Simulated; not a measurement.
## LaIn: the effect of functional

The system is LaIn.

```xyz
2
Lattice="3.9541 0.0000 0.0000 0.0000 3.9541 0.0000 0.0000 0.0000 3.9541" Properties=species:S:1:pos:R:3 pbc="T T T"
La    1.9770    1.9770    1.9770
In    0.0000    0.0000    0.0000
```

The cell comes from a database or a generator and needn't be the stable form of this composition.

Alike in all runs:

- Program: an electronic-structure code
- Task: band structure
- Potentials or basis: built-in PAW
- Cutoff: 420 eV
- Density cutoff: 1680 eV
- k mesh: 7 × 7 × 7
- Occupations: fermi-dirac, width 0.05 eV
- Spin: no spin polarisation

Problem. One run gave: pressure -3.8 GPa. Which functional did it use?
A. PBEsol
B. LDA
C. BLYP

Solution. B.

| functional | pressure (GPa) |
| --- | --- |
| LDA | -3.8 |
| PBEsol | -2.2 |
| BLYP | 3.3 |


Not every run made on this cell is shown here.

Wall times with 2 atoms in the input: PBEsol band structure, 3.2 s; BLYP band structure, 3.2 s; LDA band structure, 4.2 s. They ran on 2 threads of Arm Neoverse N1. This isn't a like-for-like benchmark. The hosts were shared with other jobs. The program was a development build.
